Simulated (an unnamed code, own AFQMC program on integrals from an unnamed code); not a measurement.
# SiGeH2 (singlet): AFQMC on the coupled-cluster ladder at distance Si1–Ge2 = 4.174 Å, cc-pVDZ

Aim: compute SiGeH2 (singlet) with auxiliary-field quantum Monte Carlo on the same integrals as coupled cluster, and set the energies side by side.

Computed with the unnamed code, Gaussian basis, and an in-house AFQMC program on its integrals; all values are calculated. Level: cc-pVDZ, frozen cores.

Plan: PBE (unrestricted); r2SCAN (unrestricted); PBE0 (unrestricted); B3LYP (unrestricted); wB97M-V (unrestricted); B2PLYP (unrestricted); CCSD(T) on RHF; CCSDT(Q) on RHF; Phaseless AFQMC, CISD trial on RHF; UHF; CCSD(T) on UHF; CCSDT(Q) on UHF; Phaseless AFQMC, CISD trial on UHF.

6 further runs of the same task are left out: 6 that didn't finish.

## Step 1: What is computed

The geometry derives from a PBE0/def2-TZVP stationary point (not a proven minimum). One bond is set to the value named and the two fragments are kept rigid. No spin-orbit coupling is included. The filled d shell of Ge may be among the frozen orbitals whatever the setting's name suggests; the logs give the count.

4 atoms, charge 0, spin multiplicity 1.

Atoms are counted from 1 here; the program's logs count them from 0.

Bond lengths: Si1–H3 1.488 Å, Si1–H4 1.488 Å. Angles: H3–Si1–H4 111.9°.

## Step 2: PBE (unrestricted)

in.yaml

```yaml
crystal:
  periodic: [false, false, false]
  atoms:
    - {symbol: Si, position_ang: [0.000000, 0.000000, 0.626642]}
    - {symbol: Ge, position_ang: [0.000000, 0.000000, -3.547358]}
    - {symbol: H, position_ang: [0.000000, 1.233043, 1.460358]}
    - {symbol: H, position_ang: [0.000000, -1.233043, 1.460358]}
basis:
  gaussian: {orbitals: cc-pVDZ}
magnetization: {spin_polarized: true, initial_magnetization: 0}
hamiltonian: {xc: {name: PBE}}
output: {orbitals: {seedname: orbitals}}
```

On the command line:

```bash
dft run in.yaml --threads 1 --pin off --events-out ev --progress --plain --max-ram 1382MiB
```

Log:

```text
Functional definition: PBE
  name "PBE"
  cite "Perdew, Burke & Ernzerhof, Phys. Rev. Lett. 77, 3865 (1996) doi:10.1103/PhysRevLett.77.3865"
  parent pbe
  parameter kappa = 0.804
  parameter beta = 0.06672455060314922
  exchange = pbe_x(kappa = kappa, mu = beta*pi^2/3)
  correlation = pbe_c(beta = beta)
600 factors; integrals over basis functions are off by at most 1.2e-3 eV
mean field evaluation 1: about -64389.5182 eV, gradient 2.7e1 eV
mean field evaluation 2: about -64127.3081 eV, gradient 7.8e1 eV
mean field evaluation 4: about -64306.1074 eV, gradient 6.0e1 eV
mean field evaluation 8: about -64409.1263 eV, gradient 3.6e-1 eV
mean field evaluation 16: about -64409.2478 eV, gradient 7.8e-1 eV
mean field evaluation 32: about -64409.7606 eV, gradient 1.7e-2 eV
mean field evaluation 64: about -64409.5965 eV, gradient 2.0e-1 eV
mean field evaluation 96: about -64409.2825 eV, gradient 1.1e-3 eV
mean field evaluation 128: about -64409.5550 eV, gradient 2.3e-1 eV
mean field evaluation 160: about -64408.4963 eV, gradient 8.4e0 eV
mean field evaluation 192: about -64409.3069 eV, gradient 2.6e-1 eV
mean field evaluation 224: about -64407.7464 eV, gradient 6.8e0 eV
mean field evaluation 256: about -64408.1071 eV, gradient 3.3e0 eV
mean field evaluation 288: about -64409.6199 eV, gradient 2.1e-1 eV
mean field -64409.76061727 eV, -2367.0150441810 hartree, gradient 3.9e-6 eV, S^2 1.020647; 22 other end points of the search recorded, 0 dependent functions left out
reference -64409.76065312 eV, -2367.0150454985 hartree; 24, 24 occupied and 31, 31 virtual orbitals, 600 factors
Total energy: -64409.76065312 eV, -2367.0150454985 hartree
```

It took 27 s on 1 thread of Arm Neoverse V1, shared host.

From the report: ⟨S²⟩ of the determinant 1.021 (pure singlet: 0.00). The determinant is far from a pure spin state, so its energy mixes those of several spin states (harmless only where they are near-degenerate, as at dissociation).

## Step 3: r2SCAN (unrestricted)

Changes to in.yaml since step 2:

```diff
@@ -10,3 +10,2 @@
 magnetization: {spin_polarized: true, initial_magnetization: 0}
-hamiltonian: {xc: {name: PBE}}
-output: {orbitals: {seedname: orbitals}}
+hamiltonian: {xc: {name: r2SCAN}}
```

The command is unchanged.

Log (excerpt; [...] marks lines left out):

```text
Functional definition: r2SCAN
  name "r2SCAN"
  cite "Furness, Kaplan, Ning, Perdew & Sun, J. Phys. Chem. Lett. 11, 8208 (2020) doi:10.1021/acs.jpclett.0c02405"
  cite "Furness, Kaplan, Ning, Perdew & Sun, J. Phys. Chem. Lett. 11, 9248 (2020) doi:10.1021/acs.jpclett.0c03077"
  parent r2scan
[...]
600 factors; integrals over basis functions are off by at most 1.2e-3 eV
[...]
mean field -64421.22121485 eV, -2367.4362133738 hartree, gradient 1.7e-6 eV, S^2 1.728836; 19 other end points of the search recorded, 0 dependent functions left out
reference -64421.22122720 eV, -2367.4362138276 hartree; 24, 24 occupied and 31, 31 virtual orbitals, 600 factors
Total energy: -64421.22122720 eV, -2367.4362138276 hartree
```

It took 93 s on 1 thread of Arm Neoverse V1, shared host.

From the report: ⟨S²⟩ of the determinant 1.729 (pure singlet: 0.00). The determinant is far from a pure spin state, so its energy mixes those of several spin states (harmless only where they are near-degenerate, as at dissociation).

## Step 4: PBE0 (unrestricted)

Changes to in.yaml since step 3:

```diff
@@ -10,2 +10,3 @@
 magnetization: {spin_polarized: true, initial_magnetization: 0}
-hamiltonian: {xc: {name: r2SCAN}}
+hamiltonian: {xc: {name: PBE0}}
+output: {orbitals: {seedname: orbitals}}
```

Same command.

Log (excerpt; [...] marks lines left out):

```text
Functional definition: PBE0
  name "PBE0"
  cite "Adamo & Barone, J. Chem. Phys. 110, 6158 (1999) doi:10.1063/1.478522"
  cite "Perdew, Burke & Ernzerhof, Phys. Rev. Lett. 77, 3865 (1996) doi:10.1103/PhysRevLett.77.3865"
  parent pbe
[...]
600 factors; integrals over basis functions are off by at most 1.2e-3 eV
[...]
mean field -64411.86168333 eV, -2367.0922569345 hartree, gradient 4.8e-6 eV, S^2 1.245155; 20 other end points of the search recorded, 0 dependent functions left out
reference -64411.86171008 eV, -2367.0922579174 hartree; 24, 24 occupied and 31, 31 virtual orbitals, 600 factors
Total energy: -64411.86171008 eV, -2367.0922579174 hartree
```

Wall time 60 s (1 thread of Arm Neoverse V1, shared host).

From the report: ⟨S²⟩ of the determinant 1.245 (pure singlet: 0.00). The determinant is far from a pure spin state, so its energy mixes those of several spin states (harmless only where they are near-degenerate, as at dissociation).

## Step 5: B3LYP (unrestricted)

Changes to in.yaml since step 4:

```diff
@@ -10,3 +10,2 @@
 magnetization: {spin_polarized: true, initial_magnetization: 0}
-hamiltonian: {xc: {name: PBE0}}
-output: {orbitals: {seedname: orbitals}}
+hamiltonian: {xc: {name: B3LYP}}
```

Same command.

Log (excerpt; [...] marks lines left out):

```text
Functional definition: B3LYP
  name "B3LYP"
  cite "Stephens, Devlin, Chabalowski & Frisch, J. Phys. Chem. 98, 11623 (1994) doi:10.1021/j100096a001"
  cite "Becke, Phys. Rev. A 38, 3098 (1988) doi:10.1103/PhysRevA.38.3098"
  cite "Lee, Yang & Parr, Phys. Rev. B 37, 785 (1988) doi:10.1103/PhysRevB.37.785"
  cite "Vosko, Wilk & Nusair, Can. J. Phys. 58, 1200 (1980) doi:10.1139/p80-159"
[...]
600 factors; integrals over basis functions are off by at most 1.2e-3 eV
[...]
mean field -64424.48401227 eV, -2367.5561189673 hartree, gradient 9.9e-6 eV, S^2 1.022284; 20 other end points of the search recorded, 0 dependent functions left out
reference -64424.48425168 eV, -2367.5561277655 hartree; 24, 24 occupied and 31, 31 virtual orbitals, 600 factors
Total energy: -64424.48425168 eV, -2367.5561277655 hartree
```

It took 62 s on 1 thread of Arm Neoverse V1, shared host.

From the report: ⟨S²⟩ of the determinant 1.022 (pure singlet: 0.00). The determinant is far from a pure spin state, so its energy mixes those of several spin states (harmless only where they are near-degenerate, as at dissociation).

## Step 6: wB97M-V (unrestricted)

Changes to in.yaml since step 5:

```diff
@@ -10,2 +10,3 @@
 magnetization: {spin_polarized: true, initial_magnetization: 0}
-hamiltonian: {xc: {name: B3LYP}}
+hamiltonian: {xc: {name: wB97M-V}}
+output: {orbitals: {seedname: orbitals}}
```

The command is unchanged.

Log (excerpt; [...] marks lines left out):

```text
Functional definition: wB97M-V
  name "wB97M-V"
  cite "Mardirossian & Head-Gordon, J. Chem. Phys. 144, 214110 (2016) doi:10.1063/1.4952647"
  cite "Becke, J. Chem. Phys. 107, 8554 (1997) doi:10.1063/1.475007"
  cite "Vydrov & Van Voorhis, J. Chem. Phys. 133, 244103 (2010) doi:10.1063/1.3521275"
  # Of w^i u^j: cxij and so on, Table III.
[...]
  gx(w, u) = 1 - cx + cx01*u + cx10*w
  gss(w, u) = css00 + css04*u^4 + css10*w + css20*w^2 + css43*w^4*u^3
  gos(w, u) = cos00 + cos10*w + (cos20 + cos21*u)*w^2 + (cos60 + cos61*u)*w^6
[...]
      + integral(e_c_pw_mod_opposite_spin*gos(b97_w_opposite, b97_u_opposite)) + vv10(b, c)
600 factors; integrals over basis functions are off by at most 1.2e-3 eV
185 factors; integrals over basis functions are off by at most 6.7e-6 eV
[...]
mean field -64418.70913057 eV, -2367.3438959793 hartree, gradient 2.5e-6 eV, S^2 1.005017; 7 other end points of the search recorded, 0 dependent functions left out
reference -64418.70916934 eV, -2367.3438974039 hartree; 24, 24 occupied and 31, 31 virtual orbitals, 600 factors
Total energy: -64418.70916934 eV, -2367.3438974039 hartree
```

Run time: 1.8 min. Hardware: 1 thread of Arm Neoverse V1, shared host; peak memory 0.29 GiB.

From the report: ⟨S²⟩ of the determinant 1.005 (pure singlet: 0.00). The determinant is far from a pure spin state, so its energy mixes those of several spin states (harmless only where they are near-degenerate, as at dissociation).

## Step 7: B2PLYP (unrestricted)

Changes to in.yaml since step 6:

```diff
@@ -10,3 +10,3 @@
 magnetization: {spin_polarized: true, initial_magnetization: 0}
-hamiltonian: {xc: {name: wB97M-V}}
-output: {orbitals: {seedname: orbitals}}
+hamiltonian: {xc: {name: B2PLYP}}
+correlation: {electrons: outside_noble_gas}
```

Same command.

Log (excerpt; [...] marks lines left out):

```text
Functional definition: B2PLYP
  name "B2PLYP"
  cite "Grimme, J. Chem. Phys. 124, 034108 (2006) doi:10.1063/1.2148954"
  cite "Becke, Phys. Rev. A 38, 3098 (1988) doi:10.1103/PhysRevA.38.3098"
  cite "Lee, Yang & Parr, Phys. Rev. B 37, 785 (1988) doi:10.1103/PhysRevB.37.785"
[...]
600 factors; integrals over basis functions are off by at most 1.2e-3 eV
[...]
mean field -64406.51143106 eV, -2366.8956387901 hartree, gradient 2.5e-10 eV, S^2 1.300045; 16 other end points of the search recorded, 0 dependent functions left out
19 core orbitals not correlated: weight in the atoms' cores, before any rotation towards them, 1.000 or more for the frozen orbitals, at most 0.000 for the correlated occupied ones
reference -64406.51158220 eV, -2366.8956443441 hartree; 5, 5 occupied and 31, 31 virtual orbitals, 600 factors
second order -4.14158246 eV of doubles, -0.00000000 eV of singles
Total energy: -64407.62980946 eV, -2366.9367384382 hartree
```

Run time: 50 s. Hardware: 1 thread of Arm Neoverse V1, shared host.

From the report: ⟨S²⟩ of the determinant 1.300 (pure singlet: 0.00). The determinant is far from a pure spin state, so its energy mixes those of several spin states (harmless only where they are near-degenerate, as at dissociation).

## Step 8: CCSD(T) on RHF

Changes to in.yaml since step 7:

```diff
@@ -9,4 +9,3 @@
   gaussian: {orbitals: cc-pVDZ}
-magnetization: {spin_polarized: true, initial_magnetization: 0}
-hamiltonian: {xc: {name: B2PLYP}}
-correlation: {electrons: outside_noble_gas}
+magnetization: {spin_polarized: false}
+correlation: {method: ccsd_t, electrons: outside_noble_gas, hamiltonian_folder: ham}
```

The command is unchanged.

Log (excerpt; [...] marks lines left out):

```text
Functional definition: HF
  name "HF"
  cite "Fock, Z. Phys. 61, 126 (1930) doi:10.1007/BF01340294"
  parent pbe
[...]
600 factors; integrals over basis functions are off by at most 1.2e-3 eV
[...]
mean field -64361.59638403 eV, -2365.2450412561 hartree, gradient 6.2e-6 eV, S^2 0.000000; 13 other end points of the search recorded, 0 dependent functions left out; unrestricted orbitals would lower it
[...]
determinant -64361.59638403 eV, -2365.2450412561 hartree, with singles and doubles -64366.79429722 eV, -2365.4360610428 hartree
determinant -64361.57287980 eV, -2365.2441774918 hartree, with singles and doubles -64366.77775249 eV, -2365.4354530351 hartree
determinant -64361.08444277 eV, -2365.2262277620 hartree, with singles and doubles -64366.48520767 eV, -2365.4247022112 hartree
determinant -64361.59638403 eV, -2365.2450412561 hartree, with singles and doubles -64366.83290166 eV, -2365.4374797297 hartree
determinant -64361.57287980 eV, -2365.2441774918 hartree, with singles and doubles -64366.80386295 eV, -2365.4364125766 hartree
determinant -64361.08444277 eV, -2365.2262277620 hartree, with singles and doubles -64366.53557858 eV, -2365.4265533080 hartree
unrestricted determinant -64363.06330017 eV, -2365.2989494299 hartree, S^2 1.5637
19 core orbitals not correlated: weight in the atoms' cores, before any rotation towards them, 1.000 or more for the frozen orbitals, at most 0.000 for the correlated occupied ones
reference -64361.59638403 eV, -2365.2450412561 hartree; 5, 5 occupied and 31, 31 virtual orbitals, 600 factors
second order -3.76252254 eV of doubles, -0.00000000 eV of singles
cycle   1  -5.23651845 eV  change   -8.2e-7 eV  update   3.0e-6
perturbative correction -0.16023488 eV, -0.0058885231 hartree
Total energy: -64366.99313735 eV, -2365.4433682828 hartree
```

Run time: 7 s. Hardware: 1 thread of Arm Neoverse V1, shared host.

From the report: correlation -5.3968 eV; T1 0.024; largest double amplitude 0.36.

This run also writes the integrals to the folder ham.

## Step 9: CCSDT(Q) on RHF

Changes to in.yaml since step 8:

```diff
@@ -10,2 +10,2 @@
 magnetization: {spin_polarized: false}
-correlation: {method: ccsd_t, electrons: outside_noble_gas, hamiltonian_folder: ham}
+correlation: {method: ccsdt_q, electrons: outside_noble_gas}
```

Same command.

Log (excerpt; [...] marks lines left out):

```text
Functional definition: HF
  name "HF"
  cite "Fock, Z. Phys. 61, 126 (1930) doi:10.1007/BF01340294"
  parent pbe
[...]
1038 factors; integrals over basis functions are off by at most 1.7e-7 eV
[...]
mean field -64361.59644879 eV, -2365.2450436362 hartree, gradient 2.8e-6 eV, S^2 0.000000; 14 other end points of the search recorded, 0 dependent functions left out; unrestricted orbitals would lower it
determinant -64361.59644879 eV, -2365.2450436362 hartree, with singles and doubles -64366.79435905 eV, -2365.4360633147 hartree
determinant -64361.57292656 eV, -2365.2441792102 hartree, with singles and doubles -64366.77779736 eV, -2365.4354546839 hartree
determinant -64361.08447642 eV, -2365.2262289985 hartree, with singles and doubles -64366.48524473 eV, -2365.4247035731 hartree
determinant -64361.59644879 eV, -2365.2450436362 hartree, with singles and doubles -64366.83296520 eV, -2365.4374820648 hartree
determinant -64361.57292656 eV, -2365.2441792102 hartree, with singles and doubles -64366.80391851 eV, -2365.4364146185 hartree
determinant -64361.08447642 eV, -2365.2262289985 hartree, with singles and doubles -64366.53560955 eV, -2365.4265544460 hartree
[...]
unrestricted determinant -64363.06335870 eV, -2365.2989515810 hartree, S^2 1.5637
19 core orbitals not correlated: weight in the atoms' cores, before any rotation towards them, 1.000 or more for the frozen orbitals, at most 0.000 for the correlated occupied ones
reference -64361.59644879 eV, -2365.2450436362 hartree; 5, 5 occupied and 31, 31 virtual orbitals, 1038 factors
second order -3.76255952 eV of doubles, -0.00000000 eV of singles
cycle   1  -4.64140068 eV  change   -8.8e-1 eV  update   9.6e-2
[...]
cycle  59  -5.44424139 eV  change    3.6e-7 eV  update   3.1e-7
perturbative correction -0.01792025 eV, -0.0006585570 hartree
WARN: the results are in doubt because among natural orbitals the method converges to other amplitudes
Total energy: -64367.05861044 eV, -2365.4457743742 hartree
In doubt: among natural orbitals the method converges to other amplitudes
```

Run time: 18 s. Hardware: 1 thread of Arm Neoverse V1, shared host.

From the report: correlation -5.4622 eV; T1 0.037; largest double amplitude 0.89. Mind the lines of doubt at the end of the log.

## Step 10: Phaseless AFQMC, CISD trial on RHF

It reads the integrals that the CCSD(T) run on this determinant wrote.

On the command line:

```bash
afqmc ham --method phaseless --trial cisd --walkers 60 --populations 1 --least-time 40 --time-step 0.005 --steps-per-block 50 --equilibration-blocks 40 --max-blocks 300 --target-error 0.00076 --factor-cut 1e-05 --seed 206 --release-times 0.24,0.51,0.99,1.62,2.4 --release-step 0.03 --release-every 4 --taylor-order 6
```

Log:

```text
orbitals 36  electrons 5 5  factors 246 of 600
reference energy -2365.24504126 Eh
CCSD correlation -0.19243867 Eh in 23 cycles, weight of the determinant in the CISD state 0.7226
energy of the start -2365.437480 Eh
 block  time / (1/Eh)  mean weight  energy / Eh
     1     0.250  1.0011  -2365.433837
     2     0.500  0.9987  -2365.433414
     3     0.750  0.9980  -2365.434695
     4     1.000  0.9987  -2365.436136
     5     1.250  0.9992  -2365.436436
     6     1.500  0.9998  -2365.437047
     7     1.750  1.0007  -2365.441683
     8     2.000  0.9990  -2365.439793
     9     2.250  0.9988  -2365.438946
    10     2.500  0.9999  -2365.437895
    17     4.250  0.9994  -2365.443327
    25     6.250  0.9998  -2365.440418
    33     8.250  0.9971  -2365.450273
    41    10.250  0.9996  -2365.442696
    49    12.250  1.0001  -2365.450847
    57    14.250  0.9996  -2365.438743
    65    16.250  1.0017  -2365.438663
    73    18.250  0.9991  -2365.448691
    81    20.250  0.9998  -2365.452662
    89    22.250  1.0022  -2365.439520
    97    24.250  0.9994  -2365.437875
   105    26.250  0.9998  -2365.437501
   113    28.250  0.9995  -2365.450753
   121    30.250  0.9980  -2365.441694
   129    32.250  1.0011  -2365.427698
   137    34.250  0.9999  -2365.451158
   145    36.250  1.0007  -2365.445851
   153    38.250  1.0002  -2365.433607
   161    40.250  1.0000  -2365.438191
   169    42.250  0.9966  -2365.427757
   177    44.250  1.0010  -2365.447782
   185    46.250  0.9998  -2365.441883
   193    48.250  0.9968  -2365.423882
   201    50.250  0.9968  -2365.446510
   209    52.250  0.9989  -2365.443676
   217    54.250  1.0031  -2365.455239
   225    56.250  0.9999  -2365.438984
   233    58.250  0.9993  -2365.446886
   241    60.250  0.9996  -2365.442097
   249    62.250  1.0016  -2365.439530
   257    64.250  1.0005  -2365.442621
   265    66.250  1.0007  -2365.446710
   273    68.250  1.0038  -2365.449085
   281    70.250  1.0000  -2365.446490
   289    72.250  0.9984  -2365.441986
   297    74.250  1.0010  -2365.441682
   305    76.250  1.0008  -2365.433148
   313    78.250  1.0007  -2365.446596
   321    80.250  1.0036  -2365.440601
   329    82.250  1.0012  -2365.441380
blocks merged  error / Eh  count
     1  0.000422  290
     2  0.000536  145
     4  0.000659  72
     8  0.000733  36
    16  0.000669  18
    32  0.000682  9
released: time / (1/Eh)  energy / Eh  error  mean overlap
  0.24  -2365.445461  0.001181  1.0014
  0.51  -2365.444659  0.001530  1.0084
  0.99  -2365.445082  0.001882  1.0065
  1.62  -2365.444822  0.001558  0.9951
  2.40  -2365.447941  0.002623  0.9796
energy -2365.443020 +/- 0.000733 Eh
```

Hardware: 1 thread of Arm Neoverse V1, shared host.

Energy -64366.9837 ± 0.0199 eV. Caveats: constraint bias not in the error.

## Step 11: UHF

Changes to in.yaml since step 9:

```diff
@@ -9,3 +9,4 @@
   gaussian: {orbitals: cc-pVDZ}
-magnetization: {spin_polarized: false}
-correlation: {method: ccsdt_q, electrons: outside_noble_gas}
+magnetization: {spin_polarized: true, initial_magnetization: 0}
+hamiltonian: {xc: hf}
+output: {orbitals: {seedname: orbitals}}
```

On the command line:

```bash
dft run in.yaml --threads 1 --pin off --events-out ev --progress --plain --max-ram 1382MiB
```

Log (excerpt; [...] marks lines left out):

```text
Functional definition: HF
  name "HF"
  cite "Fock, Z. Phys. 61, 126 (1930) doi:10.1007/BF01340294"
  parent pbe
[...]
600 factors; integrals over basis functions are off by at most 1.2e-3 eV
[...]
mean field -64363.22168823 eV, -2365.3047700840 hartree, gradient 3.2e-6 eV, S^2 1.952051; 10 other end points of the search recorded, 0 dependent functions left out
reference -64363.22168823 eV, -2365.3047700840 hartree; 24, 24 occupied and 31, 31 virtual orbitals, 600 factors
Total energy: -64363.22168823 eV, -2365.3047700840 hartree
```

Wall time 8.5 s (1 thread of Arm Neoverse V1, shared host).

From the report: ⟨S²⟩ of the determinant 1.952 (pure singlet: 0.00). The determinant is far from a pure spin state, so its energy mixes those of several spin states (harmless only where they are near-degenerate, as at dissociation).

[end of part 1 of 2]
